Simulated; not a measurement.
# Molecular dynamics of Li$_{3}$V$_{4}$O$_{4}$F$_{12}$

The input (input.yaml):

```yaml
accuracy: low
crystal:
  lattice:
    - [5.436318, 0.0, 0.0]
    - [0.0, 5.167871, 0.0]
    - [-3.950633, 0.0, 11.835121]
  atoms:
    - { symbol: Li, position: [0.996426, 0.165709, 0.74694] }
    - { symbol: Li, position: [0.996426, 0.834291, 0.24694] }
    - { symbol: Li, position: [0.504409, 0.677197, 0.245971] }
    - { symbol: V, position: [0.977753, 0.524447, 0.505915], spin: 1.5 }
    - { symbol: V, position: [0.977753, 0.475553, 0.005915], spin: 1.5 }
    - { symbol: V, position: [0.485883, 0.998057, 0.487025], spin: 1.5 }
    - { symbol: V, position: [0.485883, 0.001943, 0.987025], spin: 1.5 }
    - { symbol: O, position: [0.738644, 0.7008, 0.534076] }
    - { symbol: O, position: [0.738644, 0.2992, 0.034076] }
    - { symbol: O, position: [0.35778, 0.099179, 0.851644] }
    - { symbol: O, position: [0.35778, 0.900821, 0.351644] }
    - { symbol: F, position: [0.864211, 0.384635, 0.844409] }
    - { symbol: F, position: [0.777133, 0.800485, 0.958951] }
    - { symbol: F, position: [0.864211, 0.615365, 0.344409] }
    - { symbol: F, position: [0.777133, 0.199515, 0.458951] }
    - { symbol: F, position: [0.645743, 0.116885, 0.649858] }
    - { symbol: F, position: [0.645743, 0.883115, 0.149858] }
    - { symbol: F, position: [0.272856, 0.674482, 0.96909] }
    - { symbol: F, position: [0.272856, 0.325518, 0.46909] }
    - { symbol: F, position: [0.233955, 0.815536, 0.548468] }
    - { symbol: F, position: [0.145206, 0.3866, 0.657652] }
    - { symbol: F, position: [0.233955, 0.184464, 0.048468] }
    - { symbol: F, position: [0.145206, 0.6134, 0.157652] }
magnetization:
  spin_polarized: true
basis:
  ecutwfc: 420.0
kpoints:
  mp_grid: { grid: [2, 2, 1] }
hamiltonian:
  xc: pbe
scf:
  occupations: { method: fermi_dirac, width: 0.05 }
  lower_state_search: "off"
md:
  timestep: 1.5
  n_steps: 90
  ensemble: nvt_langevin
  temperature: 500.0
  initial_velocities: maxwell_boltzmann
  seed: 494641
  friction: 0.05
```

Command:

```bash
$ dft run input.yaml --threads 2 --pin off --max-ram 5120MiB --backend cpu --events-out ev --progress --plain --runs-dir out
```

It starts from an unrelaxed structure (largest force component 3.58 eV/Å).

Output, in part (one step line in 2):

```
md step     0: t =     0.00 fs  T =   478.3 K  F+E_penalty+E_count = -24252.46491097 eV  E_kin = 1.421860 eV  (36 SCF iters)
md step     2: t =     3.00 fs  T =   499.0 K  F+E_penalty+E_count = -24252.52616509 eV  E_kin = 1.483481 eV  (24 SCF iters)
md step     4: t =     6.00 fs  T =   483.6 K  F+E_penalty+E_count = -24252.62352888 eV  E_kin = 1.437829 eV  (26 SCF iters)
md step     6: t =     9.00 fs  T =   423.2 K  F+E_penalty+E_count = -24252.70505715 eV  E_kin = 1.258115 eV  (22 SCF iters)
md step     8: t =    12.00 fs  T =   467.3 K  F+E_penalty+E_count = -24252.79087505 eV  E_kin = 1.389349 eV  (21 SCF iters)
md step    10: t =    15.00 fs  T =   489.2 K  F+E_penalty+E_count = -24252.84402674 eV  E_kin = 1.454432 eV  (20 SCF iters)
md step    12: t =    18.00 fs  T =   548.7 K  F+E_penalty+E_count = -24252.88569689 eV  E_kin = 1.631267 eV  (20 SCF iters)
md step    14: t =    21.00 fs  T =   556.6 K  F+E_penalty+E_count = -24252.88176820 eV  E_kin = 1.654874 eV  (15 SCF iters)
md step    16: t =    24.00 fs  T =   516.5 K  F+E_penalty+E_count = -24252.80695891 eV  E_kin = 1.535451 eV  (14 SCF iters)
md step    18: t =    27.00 fs  T =   574.6 K  F+E_penalty+E_count = -24252.73856346 eV  E_kin = 1.708359 eV  (15 SCF iters)
md step    20: t =    30.00 fs  T =   671.2 K  F+E_penalty+E_count = -24252.66389564 eV  E_kin = 1.995586 eV  (16 SCF iters)
md step    22: t =    33.00 fs  T =   541.7 K  F+E_penalty+E_count = -24252.57702101 eV  E_kin = 1.610337 eV  (17 SCF iters)
md step    24: t =    36.00 fs  T =   673.2 K  F+E_penalty+E_count = -24252.51358432 eV  E_kin = 2.001269 eV  (18 SCF iters)
md step    26: t =    39.00 fs  T =   621.0 K  F+E_penalty+E_count = -24252.43565864 eV  E_kin = 1.846091 eV  (18 SCF iters)
md step    28: t =    42.00 fs  T =   650.5 K  F+E_penalty+E_count = -24252.37789760 eV  E_kin = 1.933924 eV  (18 SCF iters)
md step    30: t =    45.00 fs  T =   581.9 K  F+E_penalty+E_count = -24252.30686801 eV  E_kin = 1.730015 eV  (24 SCF iters)
md step    32: t =    48.00 fs  T =   494.8 K  F+E_penalty+E_count = -24252.15317287 eV  E_kin = 1.471071 eV  (23 SCF iters)
md step    34: t =    51.00 fs  T =   406.2 K  F+E_penalty+E_count = -24252.05884584 eV  E_kin = 1.207673 eV  (24 SCF iters)
md step    36: t =    54.00 fs  T =   366.9 K  F+E_penalty+E_count = -24252.04316344 eV  E_kin = 1.090698 eV  (16 SCF iters)
md step    38: t =    57.00 fs  T =   419.5 K  F+E_penalty+E_count = -24252.17215923 eV  E_kin = 1.247035 eV  (22 SCF iters)
md step    40: t =    60.00 fs  T =   521.9 K  F+E_penalty+E_count = -24252.30836938 eV  E_kin = 1.551545 eV  (23 SCF iters)
md step    42: t =    63.00 fs  T =   454.5 K  F+E_penalty+E_count = -24252.40739123 eV  E_kin = 1.351316 eV  (18 SCF iters)
md step    44: t =    66.00 fs  T =   414.3 K  F+E_penalty+E_count = -24252.45502879 eV  E_kin = 1.231726 eV  (17 SCF iters)
md step    46: t =    69.00 fs  T =   372.1 K  F+E_penalty+E_count = -24252.46289342 eV  E_kin = 1.106201 eV  (16 SCF iters)
md step    48: t =    72.00 fs  T =   524.1 K  F+E_penalty+E_count = -24252.46753153 eV  E_kin = 1.558241 eV  (18 SCF iters)
md step    50: t =    75.00 fs  T =   566.5 K  F+E_penalty+E_count = -24252.47031140 eV  E_kin = 1.684221 eV  (21 SCF iters)
md step    52: t =    78.00 fs  T =   502.4 K  F+E_penalty+E_count = -24252.45454244 eV  E_kin = 1.493640 eV  (20 SCF iters)
md step    54: t =    81.00 fs  T =   554.6 K  F+E_penalty+E_count = -24252.41314389 eV  E_kin = 1.648863 eV  (20 SCF iters)
md step    56: t =    84.00 fs  T =   528.5 K  F+E_penalty+E_count = -24252.36851699 eV  E_kin = 1.571119 eV  (19 SCF iters)
md step    58: t =    87.00 fs  T =   598.1 K  F+E_penalty+E_count = -24252.38093564 eV  E_kin = 1.778154 eV  (21 SCF iters)
md step    60: t =    90.00 fs  T =   592.5 K  F+E_penalty+E_count = -24252.42759078 eV  E_kin = 1.761475 eV  (17 SCF iters)
md step    62: t =    93.00 fs  T =   489.8 K  F+E_penalty+E_count = -24252.43225089 eV  E_kin = 1.456046 eV  (20 SCF iters)
md step    64: t =    96.00 fs  T =   450.6 K  F+E_penalty+E_count = -24252.35792155 eV  E_kin = 1.339633 eV  (21 SCF iters)
md step    66: t =    99.00 fs  T =   477.2 K  F+E_penalty+E_count = -24252.22791445 eV  E_kin = 1.418563 eV  (20 SCF iters)
md step    68: t =   102.00 fs  T =   437.4 K  F+E_penalty+E_count = -24252.12892341 eV  E_kin = 1.300262 eV  (19 SCF iters)
md step    70: t =   105.00 fs  T =   518.5 K  F+E_penalty+E_count = -24252.23492002 eV  E_kin = 1.541461 eV  (20 SCF iters)
md step    72: t =   108.00 fs  T =   645.3 K  F+E_penalty+E_count = -24252.34782143 eV  E_kin = 1.918457 eV  (22 SCF iters)
md step    74: t =   111.00 fs  T =   617.8 K  F+E_penalty+E_count = -24252.37888014 eV  E_kin = 1.836570 eV  (19 SCF iters)
md step    76: t =   114.00 fs  T =   603.2 K  F+E_penalty+E_count = -24252.34992437 eV  E_kin = 1.793213 eV  (19 SCF iters)
md step    78: t =   117.00 fs  T =   486.2 K  F+E_penalty+E_count = -24252.30451842 eV  E_kin = 1.445450 eV  (20 SCF iters)
md step    80: t =   120.00 fs  T =   438.4 K  F+E_penalty+E_count = -24252.23519047 eV  E_kin = 1.303335 eV  (19 SCF iters)
md step    82: t =   123.00 fs  T =   438.1 K  F+E_penalty+E_count = -24252.24635616 eV  E_kin = 1.302367 eV  (17 SCF iters)
md step    84: t =   126.00 fs  T =   337.5 K  F+E_penalty+E_count = -24252.34420235 eV  E_kin = 1.003368 eV  (18 SCF iters)
md step    86: t =   129.00 fs  T =   482.3 K  F+E_penalty+E_count = -24252.49381625 eV  E_kin = 1.433853 eV  (19 SCF iters)
md step    88: t =   132.00 fs  T =   512.6 K  F+E_penalty+E_count = -24252.62525540 eV  E_kin = 1.524019 eV  (20 SCF iters)
md step    90: t =   135.00 fs  T =   590.6 K  F+E_penalty+E_count = -24252.70364877 eV  E_kin = 1.755702 eV  (23 SCF iters)
```

All steps were run. A run of 0.14 ps of so small a system gives no equilibrium averages. No Hubbard correction was used and the magnetic state wasn't searched. Limits of this set-up: coarse k mesh, a small cell, in which the defect meets its images, low accuracy level.

Mean squared displacements from the first frame to the last, about the centre of mass: Li 0.21 Å², V 0.01 Å², O 0.11 Å², F 0.11 Å².

Last frame:

```xyz
23
Lattice="5.4363 0.0000 0.0000 0.0000 5.1679 0.0000 -3.9506 0.0000 11.8351" Properties=species:S:1:pos:R:3
Li 2.694 0.815 8.869
Li 4.278 3.874 3.031
Li 1.579 3.881 2.661
V 3.348 2.587 6.002
V 5.418 2.358 0.019
V 0.832 5.088 5.768
V -1.098 -0.043 11.776
O 1.802 3.224 5.956
O 4.154 1.397 0.450
O -1.371 0.441 10.244
O 0.837 4.784 4.163
F 1.560 1.745 10.141
F 0.422 3.889 11.364
F 3.587 2.737 4.188
F 2.566 0.775 5.763
F 1.292 -0.132 7.612
F 3.063 4.656 1.903
F -2.322 3.431 11.735
F -0.384 1.383 5.774
F -0.927 4.096 6.274
F -1.950 2.178 7.801
F 1.373 0.966 0.658
F 0.159 3.196 1.792
```

Time of the run: 14 min on 2 threads of Intel(R) Xeon(R) 6975P-C (Granite Rapids), with other jobs on the host, peak memory 1 GiB.
